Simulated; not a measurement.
**KCNO: a listed cell, distorted in several ways**

Aim: see how energy, forces, stress and gap of KCNO answer to further strains and shifts. Nothing is relaxed unless a step says so.

Program: an electronic-structure code. Level of theory: DFT PBE, scalar-relativistic, plane waves, PAW. These are calculated values, not measurements.

## Step 1: Starting point

It takes space group Fmmm (No. 69, orthorhombic). Conventional cell: a = 7.147 Å, b = 8.595 Å, c = 8.778 Å, α = 90.00°, β = 90.00°, γ = 90.00°. Around K (site symmetry 222) lie 4 N at 2.95 Å and 4 O at 2.99 Å. Around C (site symmetry mmm) lie 2 O at 1.18 Å. Around C (site symmetry mmm) lie 2 N at 1.25 Å. Around N (site symmetry mm2) lie 1 C at 1.25 Å. Around O (site symmetry m2m) lie 1 C at 1.18 Å.

Structure file:

```cif
data_structure
_symmetry_space_group_name_H-M 'Fmmm'
_symmetry_Int_Tables_number 69
_cell_length_a 7.1471
_cell_length_b 8.5951
_cell_length_c 8.7784
_cell_angle_alpha 90.000
_cell_angle_beta 90.000
_cell_angle_gamma 90.000
_cell_volume 539.26
loop_
_atom_site_label
_atom_site_type_symbol
_atom_site_symmetry_multiplicity
_atom_site_Wyckoff_symbol
_atom_site_fract_x
_atom_site_fract_y
_atom_site_fract_z
_atom_site_occupancy
K1 K 8 f 0.75000 0.75000 0.25000 1
C1 C 4 a 0.00000 0.00000 0.00000 1
C2 C 4 b 0.50000 0.00000 0.00000 1
N1 N 8 i 0.00000 0.00000 0.35772 1
O1 O 8 h 0.50000 0.36319 0.00000 1
```

The structure comes from the Materials Project (structure only).

## Step 2: A change within a subgroup

The change: strain xx, yy, zz, yz, xz, xy = -0.1, -2.1, -1.0, +0.0, +0.0, +0.1 %; atoms moved by 0.06 Å root mean square, at most 0.10 Å.

Input file input.yaml:

```yaml
crystal:
  lattice:
    - [0.0057157468, 4.2086805833, 4.3455135993]
    - [3.5684815505, 0.0047528295, 4.3455135993]
    - [3.5741972973, 4.2134334128, 0.0]
  atoms:
    - { symbol: K, position: [0.2474493164, 0.2474493164, 0.2525506836] }
    - { symbol: K, position: [0.7525506836, 0.7525506836, 0.7474493164] }
    - { symbol: C, position: [0.0, 0.0, 0.0] }
    - { symbol: C, position: [0.5, 0.5, 0.5] }
    - { symbol: "N", position: [0.3694625513, 0.3694625513, 0.6305374487] }
    - { symbol: "N", position: [0.6305374487, 0.6305374487, 0.3694625513] }
    - { symbol: O, position: [0.8548246097, 0.1451753903, 0.8707893784] }
    - { symbol: O, position: [0.1451753903, 0.8548246097, 0.1292106216] }
basis:
  ecutwfc: 420
kpoints:
  mp_grid: { grid: [6, 6, 6] }
hamiltonian:
  xc: pbe
scf:
  occupations: { method: gaussian, width: 0.02 }
output:
  forces: true
  stress: true
  eigenvalues: true
```

Run with:

```sh
$ dft run input.yaml --threads 1 --pin off --max-ram 2560MiB --backend cpu --events-out ev --progress --plain --runs-dir out
```

Log, cut to the lines that bear on the results:

```text
Warning: RAYON_NUM_THREADS=1 ignored (pool sized by the plan → 1); use --threads N
[...]
Pseudopotentials: kind: paw
Pseudopotential: K, paw, valence charge 9, recommended cutoff 420 eV (normal), K.paw
Pseudopotential: C, paw, valence charge 4, recommended cutoff 420 eV (normal), C.paw
Pseudopotential: N, paw, valence charge 5, recommended cutoff 420 eV (normal), N.paw
Pseudopotential: O, paw, valence charge 6, recommended cutoff 420 eV (normal), O.paw
Functional definition: PBE
[...]
Crystal: 8 atoms, lattice volume = 130.527 Å³
Basis set: ecut = 420 eV, 2547 PW (Γ), exchange–correlation on 90×80×80 points (8 copies of the dense FFT grid, shifted against one another)
[...]
E sigma→0 (E₀):  -5480.157161 eV
Fermi energy:    5.659064 eV
[...]
--- Forces (eV/Å), atoms counted from 1 ---
  atom   1  K      0.00000000    -0.00000000     0.02181556
  atom   2  K      0.00000000     0.00000000    -0.02181556
  atom   3  C      0.00000000     0.00000000     0.00000000
  atom   4  C      0.00000000     0.00000000     0.00000000
  atom   5  N      0.00000000     0.00000000   -12.45664511
  atom   6  N     -0.00000000    -0.00000000    12.45664511
  atom   7  O      0.03650413    -1.42720398     0.00000000
  atom   8  O     -0.03650413     1.42720398    -0.00000000
[...]
--- Stress (GPa, compression-positive) ---
       -0.110806      -0.147829       0.000000
       -0.147830       3.693304      -0.000000
        0.000000      -0.000000      34.629423
  P = ⅓ Tr σ = 12.7373 GPa (127.373 kbar)
--- Band table (eV; the first three rows and the last of 68) ---
[...]
```

Wall time 17 s (1 thread of Arm Neoverse V1, shared host); peak memory 0.5 GiB.

## Step 3: Changing settings: mp_grid.shift [0.5, 0.5, 0.5]

Changes to input.yaml since step 2:

```diff
@@ -17,3 +17,3 @@
 kpoints:
-  mp_grid: { grid: [6, 6, 6] }
+  mp_grid: { grid: [6, 6, 6], shift: [0.5, 0.5, 0.5] }
 hamiltonian:
@@ -24,3 +24,3 @@
   forces: true
+  eigenvalues: true
   stress: true
-  eigenvalues: true
```

Run with:

```sh
$ dft run input.yaml --threads 1 --pin off --max-ram 2560MiB --backend cpu --events-out ev --progress --plain --runs-dir out
```

Log, cut to the lines that bear on the results:

```text
Warning: crystal.symmetry: narrowed to the stabiliser of the k-point mesh — unitary ops 4 → 2; excluded 2 operations that carry a point of the 6×6×6 mesh (shift [0.5, 0.5, 0.5]) off the mesh (the run samples exactly the mesh kpoints.mp_grid names, as under crystal.symmetry.detect: false, [...]
Warning: RAYON_NUM_THREADS=1 ignored (pool sized by the plan → 1); use --threads N
[...]
Pseudopotentials: kind: paw
Pseudopotential: K, paw, valence charge 9, recommended cutoff 420 eV (normal), K.paw
Pseudopotential: C, paw, valence charge 4, recommended cutoff 420 eV (normal), C.paw
[...]
  atom   2  K      0.00000100     0.00000382    -0.02181590
  atom   3  C      0.00000000     0.00000000     0.00000000
  atom   4  C      0.00000000     0.00000000     0.00000000
  atom   5  N      0.00000579    -0.00002005   -12.45666965
  atom   6  N     -0.00000579     0.00002005    12.45666965
  atom   7  O      0.03651655    -1.42719569     0.00002572
  atom   8  O     -0.03651655     1.42719569    -0.00002572
[...]
--- Stress (GPa, compression-positive) ---
       -0.112137      -0.148214      -0.000457
       -0.148215       3.692797       0.000010
       -0.000457       0.000010      34.629112
  P = ⅓ Tr σ = 12.7366 GPa (127.366 kbar)
--- Band table (eV; the first three rows and the last of 108) ---
[...]
```

Run time: 28 s. Hardware: 1 thread of Arm Neoverse V1, shared host; peak memory 0.59 GiB.

```csv
run,ending,energy change,pressure (GPa),gap (eV),force (eV/Å),cycles,time
step 2,converged,0,12.7,2.06,12.46,8,17 s
variant,converged,0.0 meV/atom,12.7,2.14,12.46,8,28 s
```

Changing the k-point mesh moves the energy by 0.0 meV/atom, and the gap on the mesh goes from 2.06 to 2.14 eV. The energy is not variational in the mesh, so the sign tells nothing. A gap read on a mesh depends on which points the mesh holds, and a coarse mesh shifts the density too. Cost: 28 s against 17 s.

(Continued in part 2 of 2.)
